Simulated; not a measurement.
# CH4ClISi: trial inputs and their diagnosis

Aim: try 4 inputs for CH4ClISi as typed, read how each ends, and find what has to change.

Method: the settings change from run to run; program: unnamed code, Gaussian basis.

## 1. The molecule

The geometry comes from an earlier relaxation with PBE0-D4 in a triple-zeta def2 set; it is a stationary point, not always the lowest conformer. I takes a core potential in def2 sets; no spin-orbit term is included.

8 atoms, charge 0, spin multiplicity 1.

Atoms are counted from 1 here; the program's logs count them from 0.

Bond lengths: C1–Si2 1.851 Å, C1–H5 1.092 Å, C1–H6 1.093 Å, C1–H7 1.091 Å, Si2–Cl3 2.051 Å, Si2–I4 2.439 Å, Si2–H8 1.479 Å. Angles: Si2–C1–H5 110.0°, Si2–C1–H6 109.8°, Si2–C1–H7 110.5°, H5–C1–H6 109.0°, H5–C1–H7 108.7°, H6–C1–H7 108.8°, C1–Si2–Cl3 109.7°, C1–Si2–I4 110.0°, C1–Si2–H8 113.2°, Cl3–Si2–I4 109.4°, Cl3–Si2–H8 107.3°, I4–Si2–H8 107.2°.

Coordinates:

```
C    -0.0252    1.0452    0.0003
Si   -0.0222   -0.7997    0.1515
Cl    1.8568   -1.4475    0.6593
I    -0.6838   -1.8118   -1.9662
H    -1.0268    1.3979   -0.2554
H     0.2786    1.4944    0.9492
H     0.6684    1.3656   -0.7789
H    -0.9537   -1.3015    1.1843
```

## 2. Attempt 1

in.yaml

```yaml
crystal:
  periodic: [false, false, false]
  atoms:
    - {symbol: C, position_ang: [-0.025179, 1.045176, 0.000305]}
    - {symbol: Si, position_ang: [-0.022203, -0.799733, 0.151468]}
    - {symbol: Cl, position_ang: [1.856845, -1.447472, 0.659264]}
    - {symbol: I, position_ang: [-0.683786, -1.811757, -1.966182]}
    - {symbol: H, position_ang: [-1.026778, 1.397895, -0.255409]}
    - {symbol: H, position_ang: [0.278555, 1.494442, 0.949237]}
    - {symbol: H, position_ang: [0.668409, 1.365635, -0.778905]}
    - {symbol: H, position_ang: [-0.953662, -1.301485, 1.184323]}
basis:
  gaussian: {orbitals: def2-mTZVP, fitting: {mean_field: cc-pVTZ-jkfit}}
hamiltonian: {xc: {name: r2SCAN}}
```

On the command line:

```console
$ dft run in.yaml --threads 4 --pin off --events-out ev --progress --plain --max-ram 10444MiB
```

Output:

```text
Functional definition: r2SCAN
  name "r2SCAN"
  cite "Furness, Kaplan, Ning, Perdew & Sun, J. Phys. Chem. Lett. 11, 8208 (2020) doi:10.1021/acs.jpclett.0c02405"
  cite "Furness, Kaplan, Ning, Perdew & Sun, J. Phys. Chem. Lett. 11, 9248 (2020) doi:10.1021/acs.jpclett.0c03077"
  parent r2scan
  parameter k0 = 0.174
  parameter k1 = 0.065
  parameter a1 = 4.9479
  exchange = r2scan_x(k0 = k0, k1 = k1, a1 = a1)
  correlation = r2scan_c
Error: <dir> the basis set cc-pVTZ-JKFIT has no functions for I
```

It took 0.3 s on 4 threads of Arm Neoverse V2, shared host.

Diagnosis: The program refused the input. The fitting set named has no entry for an element of this molecule. Cure: leave the fitting key out, or name a set that covers all elements and suits the basis.

## 3. Attempt 2

in.yaml

```yaml
crystal:
  periodic: [false, false, false]
  atoms:
    - {symbol: C, position_ang: [-0.047582, 1.975097, 0.000576]}
    - {symbol: Si, position_ang: [-0.041957, -1.511277, 0.286233]}
    - {symbol: Cl, position_ang: [3.508930, -2.735327, 1.245829]}
    - {symbol: I, position_ang: [-1.292168, -3.423726, -3.715548]}
    - {symbol: H, position_ang: [-1.940330, 2.641639, -0.482654]}
    - {symbol: H, position_ang: [0.526393, 2.824087, 1.793799]}
    - {symbol: H, position_ang: [1.263110, 2.580677, -1.471918]}
    - {symbol: H, position_ang: [-1.802161, -2.459450, 2.238046]}
basis:
  gaussian: {orbitals: def2-mTZVPP}
hamiltonian: {xc: {name: HSE06}}
correlation: {method: rpa}
scf: {lower_state_search: full}
```

Same command.

Output (excerpt; [...] marks lines left out):

```text
Functional definition: HSE06
  name "HSE06"
  cite "Heyd, Scuseria & Ernzerhof, J. Chem. Phys. 118, 8207 (2003) doi:10.1063/1.1564060"
  cite "Krukau, Vydrov, Izmaylov & Scuseria, J. Chem. Phys. 125, 224106 (2006) doi:10.1063/1.2404663"
  cite "Heyd & Scuseria, J. Chem. Phys. 120, 7274 (2004) doi:10.1063/1.1668634"
  cite "Ernzerhof & Perdew, J. Chem. Phys. 109, 3313 (1998) doi:10.1063/1.476928"
  cite "Perdew, Burke & Ernzerhof, Phys. Rev. Lett. 77, 3865 (1996) doi:10.1103/PhysRevLett.77.3865"
  parent pbe
[...]
  # The whole range is PBE's own exchange, as in plane waves. The composition of these papers is wPBEh.
[...]
1184 factors; integrals over basis functions are off by at most 6.2e-4 eV
107 factors; integrals over basis functions are off by at most 1.6e-6 eV
[...]
mean field -29570.26008680 eV, -1086.6870147478 hartree, gradient 1.5e-6 eV, S^2 0.000000; 10 other end points of the search recorded, 0 dependent functions left out; unrestricted orbitals would lower it
[...]
unrestricted determinant -29513.45573613 eV, -1084.5994933639 hartree, S^2 4.3876
15 core orbitals not correlated: weight in the atoms' cores, before any rotation towards them, 1.000 or more for the frozen orbitals, at most 0.000 for the correlated occupied ones
reference -29502.47900655 eV, -1084.1961059922 hartree; 18, 18 occupied and 96, 96 virtual orbitals, 1184 factors
Total energy: -29533.28709663 eV, -1085.3282824203 hartree
```

It took 23 s on 4 threads of Arm Neoverse V2, shared host; peak memory 0.49 GiB.

What is wrong: The run converged, but a converged run isn't a right one. The coordinates are in bohr but typed as ångström. The shortest distance is 2.06 Å (C1–H7), against 1.09 Å in the relaxed molecule. Its energy is no property of the relaxed molecule. To mend it, take the coordinates from the file in ångström.

## 4. Attempt 3

in.yaml

```yaml
crystal:
  periodic: [false, false, false]
  atoms:
    - {symbol: C, position_ang: [-0.025179, 1.045176, 0.000305]}
    - {symbol: Si, position_ang: [-0.022203, -0.799733, 0.151468]}
    - {symbol: Cl, position_ang: [1.856845, -1.447472, 0.659264]}
    - {symbol: I, position_ang: [-0.683786, -1.811757, -1.966182]}
    - {symbol: H, position_ang: [-1.026778, 1.397895, -0.255409]}
    - {symbol: H, position_ang: [0.278555, 1.494442, 0.949237]}
    - {symbol: H, position_ang: [0.668409, 1.365635, -0.778905]}
    - {symbol: H, position_ang: [-0.953662, -1.301485, 1.184323]}
basis:
  gaussian: {orbitals: cc-pVTZ-PP}
hamiltonian: {xc: {name: B97}}
```

The command is unchanged.

Output:

```text
Functional definition: B97
  name "B97"
  cite "Becke, J. Chem. Phys. 107, 8554 (1997) doi:10.1063/1.475007"
  parameter cx = 0.1943
  parameter cx0 = 0.8094
  parameter cx1 = 0.5073
  parameter cx2 = 0.7481
  parameter css0 = 0.1737
  parameter css1 = 2.3487
  parameter css2 = -2.4868
  parameter cos0 = 0.9454
  parameter cos1 = 0.7471
  parameter cos2 = -4.5961
  exchange = spin_sum(e_x_unif_s*poly(b97_u_x, cx0, cx1, cx2)) + cx*exact_x
  correlation = spin_sum(e_c_pw_same_spin*poly(b97_u_same, css0, css1, css2))
      + integral(e_c_pw_opposite_spin*poly(b97_u_opposite, cos0, cos1, cos2))
Error: <dir> the basis set cc-pVTZ-PP has no functions for C
```

Wall time 0.05 s (4 threads of Arm Neoverse V2, shared host).

Diagnosis: The program refused the input. The basis set is misnamed or doesn't suit the job. Fix: name an orbital basis set that the library holds for every element here.

## 5. Attempt 4

in.yaml

```yaml
crystal:
  periodic: [false, false, false]
  atoms:
    - {symbol: C, position_ang: [-0.025179, 1.045176, 0.000305]}
    - {symbol: Si, position_ang: [-0.022203, -0.799733, 0.151468]}
    - {symbol: Cl, position_ang: [1.856845, -1.447472, 0.659264]}
    - {symbol: I, position_ang: [-0.683786, -1.811757, -1.966182]}
    - {symbol: H, position_ang: [-1.026778, 1.397895, -0.255409]}
    - {symbol: H, position_ang: [0.278555, 1.494442, 0.949237]}
    - {symbol: H, position_ang: [0.668409, 1.365635, -0.778905]}
    - {symbol: H, position_ang: [-0.953662, -1.301485, 1.184323]}
basis:
  gaussian: {orbitals: "6-311G**"}
hamiltonian: {xc: {name: B2PLYP}}
```

Launched as before.

Output:

```text
Error: <dir> can't be read: No such file or directory (os error 2)
```

It took 0.05 s on 4 threads of Arm Neoverse V2, shared host.

Diagnosis: Nothing was computed: the input was turned down at the start. Its message: «<dir> can't be read: No such file or directory (os error 2)» The basis set isn't in the library under that name. Remedy: choose a basis that the program's library holds for every element.

## 6. Summary

| attempt | level | ended | cause | time |
| --- | --- | --- | --- | --- |
| 1 | r2SCAN/def2-mTZVP | refused | the fitting set named has no entry for an element of this molecule | 0.3 s |
| 2 | RPA/def2-mTZVPP | converged | the coordinates are in bohr but typed as ångström | 23 s |
| 3 | B97/cc-pVTZ-PP | refused | the basis set is misnamed or doesn't suit the job | 0.05 s |
| 4 | B2PLYP/6-311G** | refused | the basis set isn't in the library under that name | 0.05 s |

**Reading.** 3 refused, 1 converged. A refusal costs next to no computing time. The dangerous case is the input that converges on a wrong geometry, charge, spin, basis or grid: often only a look at the input shows it.
